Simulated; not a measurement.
**BClH₃NOSi: single points with varied inputs**

Aim: run BClH₃NOSi under a spread of inputs, and see what each costs and gives.

Computed with an electronic-structure code, Gaussian basis. Level: the settings change from run to run.

## Step 1: The molecule

The structure was relaxed beforehand with PBE0-D4 in a triple-zeta def2 set.

8 atoms, charge 0, spin multiplicity 1.

Atoms are counted from 1 here; the program's logs count them from 0.

Bond lengths: O1–Si2 1.632 Å, O1–H6 0.959 Å, Si2–Cl3 2.059 Å, Si2–B4 1.896 Å, Si2–N5 1.724 Å, B4–N5 1.401 Å, B4–H7 1.187 Å, N5–H8 1.011 Å. Angles: Si2–O1–H6 116.8°, O1–Si2–Cl3 106.2°, O1–Si2–B4 127.4°, O1–Si2–N5 117.8°, Cl3–Si2–B4 126.3°, Cl3–Si2–N5 114.8°, B4–Si2–N5 45.2°, Si2–B4–N5 60.8°, Si2–B4–H7 164.5°, N5–B4–H7 134.7°, Si2–N5–B4 73.9°, Si2–N5–H8 151.8°, B4–N5–H8 134.3°.

## Step 2: MP2/def2-TZVPP

Set apart from the defaults: charge -1, multiplicity 2, atoms shaken by 0.15 Å, density fitting with def2-universal-jkfit, a point charge of 2.00 e beside it, high accuracy.

Input file in.yaml:

```yaml
crystal:
  periodic: [false, false, false]
  atoms:
    - {symbol: O, position_ang: [-0.064805, 0.700468, 1.587998]}
    - {symbol: Si, position_ang: [0.217008, 0.574009, 0.191556]}
    - {symbol: Cl, position_ang: [-0.937038, 2.351894, -0.370162]}
    - {symbol: B, position_ang: [0.916014, -0.514369, -0.972547]}
    - {symbol: N, position_ang: [-0.379618, -0.922393, -0.602382]}
    - {symbol: H, position_ang: [-0.485527, 1.276886, 2.284703]}
    - {symbol: H, position_ang: [1.847644, -1.266308, -1.502744]}
    - {symbol: H, position_ang: [-1.344687, -1.590380, -0.822806]}
basis:
  gaussian: {orbitals: def2-TZVPP, fitting: {mean_field: def2-universal-jkfit}, point_charges: [{charge: 2.00, position_ang: [4.884, -0.420, 0.921]}]}
total_charge: -1
magnetization: {spin_polarized: true, initial_magnetization: 1}
hamiltonian: {xc: {name: HF}}
correlation: {method: mp2}
accuracy: high
output: {forces: true}
```

On the command line:

```console
dft run in.yaml --threads 2 --pin off --events-out ev --progress --plain --max-ram 4352MiB
```

Log (excerpt; [...] marks lines left out):

```text
Functional definition: HF
  name "HF"
  cite "Fock, Z. Phys. 61, 126 (1930) doi:10.1007/BF01340294"
  parent pbe
[...]
539 factors; integrals over basis functions are off by at most 1.4e0 eV
[...]
mean field -24612.59113736 eV, -904.4960412847 hartree, gradient 1.8e-8 eV, S^2 0.761643; 2 other end points of the search recorded, 0 dependent functions left out
13 core orbitals not correlated: weight in the atoms' cores, before any rotation towards them, 1.000 or more for the frozen orbitals, at most 0.000 for the correlated occupied ones
reference -24612.59113736 eV, -904.4960412847 hartree; 15, 14 occupied and 191, 192 virtual orbitals, 539 factors
second order -23.31378780 eV of doubles, -0.00000000 eV of singles
[...]
Total energy: -24635.90492517 eV, -905.3528071837 hartree
Atom 0 at    -0.064805     0.700468     1.587998 Å, force    -1.936048     1.498594    13.171525 eV/Å
Atom 1 at     0.217008     0.574009     0.191556 Å, force    -1.881494     1.813350    -8.537137 eV/Å
Atom 2 at    -0.937038     2.351894    -0.370162 Å, force     0.802743    -0.691601    -0.399497 eV/Å
Atom 3 at     0.916014    -0.514369    -0.972547 Å, force     5.962459    -5.271613    -1.906273 eV/Å
Atom 4 at    -0.379618    -0.922393    -0.602382 Å, force    -3.681405    -0.449681    -0.335183 eV/Å
Atom 5 at    -0.485527     1.276886     2.284703 Å, force     0.863240    -1.195585    -2.026396 eV/Å
Atom 6 at     1.847644    -1.266308    -1.502744 Å, force    -1.520894     1.959046     0.434794 eV/Å
Atom 7 at    -1.344687    -1.590380    -0.822806 Å, force     4.264462     2.355122     0.816251 eV/Å
Dipole moment:    -2.540787     0.844971     0.507118 e Å
```

Run time: 5 s. Hardware: 2 threads of AMD EPYC 9R45, shared host; peak memory 0.78 GiB.

Largest force 13.397 eV/Å, ⟨S²⟩ 0.762.

## Step 3: SPW92/STO-3G

Set apart from the defaults: atoms shaken by 0.15 Å, relativity set to scalar, the search for lower states set to full.

Input file in.yaml:

```yaml
crystal:
  periodic: [false, false, false]
  atoms:
    - {symbol: O, position_ang: [0.061408, 0.092570, 1.667615]}
    - {symbol: Si, position_ang: [0.244460, 0.501460, 0.177539]}
    - {symbol: Cl, position_ang: [-0.768563, 2.076919, -0.259229]}
    - {symbol: B, position_ang: [1.083880, -0.672030, -0.901088]}
    - {symbol: N, position_ang: [-0.474205, -1.038499, -0.678495]}
    - {symbol: H, position_ang: [-0.381974, 1.236466, 2.363788]}
    - {symbol: H, position_ang: [1.703257, -1.313745, -1.744803]}
    - {symbol: H, position_ang: [-1.161784, -1.592471, -0.813648]}
basis:
  gaussian: {orbitals: STO-3G}
hamiltonian: {xc: {name: SPW92}, pseudopotentials: {relativity: scalar}}
scf: {lower_state_search: full}
```

Same command.

Log:

```text
Functional definition: SPW92
  name "SPW92"
  cite "Dirac, Proc. Camb. Phil. Soc. 26, 376 (1930) doi:10.1017/S0305004100016108"
  cite "Slater, Phys. Rev. 81, 385 (1951) doi:10.1103/PhysRev.81.385"
  cite "Perdew & Wang, Phys. Rev. B 45, 13244 (1992) doi:10.1103/PhysRevB.45.13244"
  exchange = slater_x
  correlation = pw_c
442 factors; integrals over basis functions are off by at most 5.5e-5 eV
mean field evaluation 1: about -24304.1946 eV, gradient 3.9e1 eV
mean field evaluation 2: about -24304.1061 eV, gradient 3.9e1 eV
mean field evaluation 4: about -24307.3931 eV, gradient 2.4e1 eV
mean field evaluation 8: about -24309.3755 eV, gradient 3.3e-1 eV
mean field evaluation 16: about -24309.3743 eV, gradient 2.5e-5 eV
mean field -24309.37433319 eV, -893.3530292589 hartree, gradient 2.5e-5 eV, S^2 0.000000; 0 other end points of the search recorded, 0 dependent functions left out
reference -24309.37435428 eV, -893.3530300342 hartree; 27, 27 occupied and 9, 9 virtual orbitals, 442 factors
Total energy: -24309.37435428 eV, -893.3530300342 hartree
Relativity: scalar
```

Wall time 0.2 s (2 threads of AMD EPYC 9R45, shared host).

## Step 4: HSE06/6-31G*

This run has density fitting with def2-universal-jkfit, D3(BJ) dispersion, the search for lower states set to off.

Input file in.yaml:

```yaml
crystal:
  periodic: [false, false, false]
  atoms:
    - {symbol: O, position_ang: [0.082251, 0.488275, 1.847675]}
    - {symbol: Si, position_ang: [0.128514, 0.517393, 0.216839]}
    - {symbol: Cl, position_ang: [-0.760996, 2.285597, -0.351247]}
    - {symbol: B, position_ang: [0.932800, -0.755854, -0.935742]}
    - {symbol: N, position_ang: [-0.429018, -0.876953, -0.629094]}
    - {symbol: H, position_ang: [-0.403639, 1.193634, 2.279797]}
    - {symbol: H, position_ang: [1.698478, -1.378888, -1.595804]}
    - {symbol: H, position_ang: [-1.156291, -1.530404, -0.888222]}
basis:
  gaussian: {orbitals: "6-31G*", fitting: {mean_field: def2-universal-jkfit}}
hamiltonian: {xc: {name: HSE06}, dispersion: d3bj}
scf: {lower_state_search: off}
output: {forces: true}
```

The command is unchanged.

Log (excerpt; [...] marks lines left out):

```text
Functional definition: HSE06
  name "HSE06"
  cite "Heyd, Scuseria & Ernzerhof, J. Chem. Phys. 118, 8207 (2003) doi:10.1063/1.1564060"
  cite "Krukau, Vydrov, Izmaylov & Scuseria, J. Chem. Phys. 125, 224106 (2006) doi:10.1063/1.2404663"
  cite "Heyd & Scuseria, J. Chem. Phys. 120, 7274 (2004) doi:10.1063/1.1668634"
  cite "Ernzerhof & Perdew, J. Chem. Phys. 109, 3313 (1998) doi:10.1063/1.476928"
  cite "Perdew, Burke & Ernzerhof, Phys. Rev. Lett. 77, 3865 (1996) doi:10.1103/PhysRevLett.77.3865"
  parent pbe
[...]
  # The whole range is PBE's own exchange, as in plane waves. The composition of these papers is wPBEh.
[...]
539 factors; integrals over basis functions are off by at most 8.0e-2 eV
539 factors; integrals over basis functions are off by at most 1.8e-7 eV
[...]
Total energy: -24651.17496383 eV, -905.9139707541 hartree
Atom 0 at     0.082251     0.488275     1.847675 Å, force     0.137838    -0.182865     0.405575 eV/Å
Atom 1 at     0.128514     0.517393     0.216839 Å, force     0.262077     0.069408    -0.211070 eV/Å
Atom 2 at    -0.760996     2.285597    -0.351247 Å, force    -0.136702     0.243399    -0.106916 eV/Å
Atom 3 at     0.932800    -0.755854    -0.935742 Å, force     0.118101    -0.002259    -0.034819 eV/Å
Atom 4 at    -0.429018    -0.876953    -0.629094 Å, force    -0.138709    -0.148431    -0.126724 eV/Å
Atom 5 at    -0.403639     1.193634     2.279797 Å, force    -0.155869     0.185213     0.154149 eV/Å
Atom 6 at     1.698478    -1.378888    -1.595804 Å, force     0.063357    -0.037313    -0.044438 eV/Å
Atom 7 at    -1.156291    -1.530404    -0.888222 Å, force    -0.150091    -0.127151    -0.035757 eV/Å
Dipole moment:    -0.266114    -0.198062     0.084171 e Å
Checks for a lower state left out: stability, starts, cluster_reference, orbital_swaps, neighbouring_geometries, increment
```

Wall time 0.5 s (2 threads of AMD EPYC 9R45, shared host).

Largest force 0.466 eV/Å, dipole 1.64 D.

## Step 5: rPW86-PBE/def2-mTZVP

This run has a point charge of 0.50 e beside it, the search for lower states set to off.

in.yaml: that of step 4 with these lines changed.

```diff
@@ -12,4 +12,4 @@
 basis:
-  gaussian: {orbitals: "6-31G*", fitting: {mean_field: def2-universal-jkfit}}
-hamiltonian: {xc: {name: HSE06}, dispersion: d3bj}
+  gaussian: {orbitals: def2-mTZVP, point_charges: [{charge: 0.50, position_ang: [4.679, -0.767, 0.107]}]}
+hamiltonian: {xc: {name: rPW86-PBE}}
 scf: {lower_state_search: off}
```

The command is unchanged.

Log (excerpt; [...] marks lines left out):

```text
Functional definition: rPW86-PBE
  name "rPW86-PBE"
  cite "Murray, Lee & Langreth, J. Chem. Theory Comput. 5, 2754 (2009) doi:10.1021/ct900365q"
  cite "Perdew, Burke & Ernzerhof, Phys. Rev. Lett. 77, 3865 (1996) doi:10.1103/PhysRevLett.77.3865"
  parent pbe
[...]
1039 factors; their error is unknown
[...]
mean field -24693.79870182 eV, -907.4803642338 hartree, gradient 5.2e-6 eV, S^2 0.000000; 0 other end points of the search recorded, 0 dependent functions left out
[...]
reference -24693.79881245 eV, -907.4803682994 hartree; 27, 27 occupied and 88, 88 virtual orbitals, 1039 factors
Total energy: -24693.79881245 eV, -907.4803682994 hartree
Atom 0 at     0.082251     0.488275     1.847675 Å, force     0.443780    -0.600467     0.614896 eV/Å
Atom 1 at     0.128514     0.517393     0.216839 Å, force     0.187055     0.373921    -0.232350 eV/Å
Atom 2 at    -0.760996     2.285597    -0.351247 Å, force    -0.224894     0.547572    -0.225366 eV/Å
Atom 3 at     0.932800    -0.755854    -0.935742 Å, force     0.283707    -0.183392    -0.149150 eV/Å
Atom 4 at    -0.429018    -0.876953    -0.629094 Å, force     0.059818    -0.325515    -0.199584 eV/Å
Atom 5 at    -0.403639     1.193634     2.279797 Å, force    -0.369775     0.522334     0.388611 eV/Å
Atom 6 at     1.698478    -1.378888    -1.595804 Å, force     0.057343    -0.062951    -0.038346 eV/Å
Atom 7 at    -1.156291    -1.530404    -0.888222 Å, force    -0.377625    -0.286731    -0.146836 eV/Å
Dipole moment:    -0.433204    -0.111274     0.073880 e Å
Checks for a lower state left out: stability, starts, cluster_reference, orbital_swaps, neighbouring_geometries, increment
```

It took 1.2 s on 2 threads of AMD EPYC 9R45, shared host.

Largest force 0.967 eV/Å, dipole 2.18 D.

## Step 6: B2GP-PLYP/def2-SVP

Options: multiplicity 3, high accuracy.

in.yaml: that of step 5 with these lines changed.

```diff
@@ -12,5 +12,6 @@
 basis:
-  gaussian: {orbitals: def2-mTZVP, point_charges: [{charge: 0.50, position_ang: [4.679, -0.767, 0.107]}]}
-hamiltonian: {xc: {name: rPW86-PBE}}
-scf: {lower_state_search: off}
+  gaussian: {orbitals: def2-SVP}
+magnetization: {spin_polarized: true, initial_magnetization: 2}
+hamiltonian: {xc: {name: B2GP-PLYP}}
+accuracy: high
 output: {forces: true}
```

The command is unchanged.

Log (excerpt; [...] marks lines left out):

```text
Functional definition: B2GP-PLYP
  name "B2GP-PLYP"
  cite "Karton, Tarnopolsky, Lamère, Schatz & Martin, J. Phys. Chem. A 112, 12868 (2008) doi:10.1021/jp801805p"
  cite "Becke, Phys. Rev. A 38, 3098 (1988) doi:10.1103/PhysRevA.38.3098"
  cite "Lee, Yang & Parr, Phys. Rev. B 37, 785 (1988) doi:10.1103/PhysRevB.37.785"
[...]
1995 factors; integrals over basis functions are off by at most 6.1e-9 eV
[...]
mean field -24628.19099244 eV, -905.0693253846 hartree, gradient 7.6e-8 eV, S^2 2.009017; 4 other end points of the search recorded, 0 dependent functions left out
13 core orbitals not correlated: weight in the atoms' cores, before any rotation towards them, 1.000 or more for the frozen orbitals, at most 0.000 for the correlated occupied ones
reference -24628.19101137 eV, -905.0693260803 hartree; 15, 13 occupied and 65, 67 virtual orbitals, 1995 factors
second order -20.20264049 eV of doubles, -0.00000000 eV of singles
[...]
Total energy: -24635.46396194 eV, -905.3366020841 hartree
Atom 0 at     0.082251     0.488275     1.847675 Å, force     0.369696    -0.120877     0.136752 eV/Å
Atom 1 at     0.128514     0.517393     0.216839 Å, force    -2.099551     0.259607     0.458998 eV/Å
Atom 2 at    -0.760996     2.285597    -0.351247 Å, force     0.160984     0.194958     0.008468 eV/Å
Atom 3 at     0.932800    -0.755854    -0.935742 Å, force     2.263879    -2.209267    -1.743403 eV/Å
Atom 4 at    -0.429018    -0.876953    -0.629094 Å, force    -1.389340     0.618440     0.759894 eV/Å
Atom 5 at    -0.403639     1.193634     2.279797 Å, force     0.039701     0.259680     0.106711 eV/Å
Atom 6 at     1.698478    -1.378888    -1.595804 Å, force     0.724946     0.642437     0.059445 eV/Å
Atom 7 at    -1.156291    -1.530404    -0.888222 Å, force    -0.070317     0.355022     0.213136 eV/Å
Dipole moment:    -0.394777     0.249651     0.334620 e Å
```

Wall time 14 s (2 threads of AMD EPYC 9R45, shared host); peak memory 0.84 GiB.

Largest force 3.612 eV/Å, dipole 2.76 D, ⟨S²⟩ 2.009.

[end of part 1 of 2]
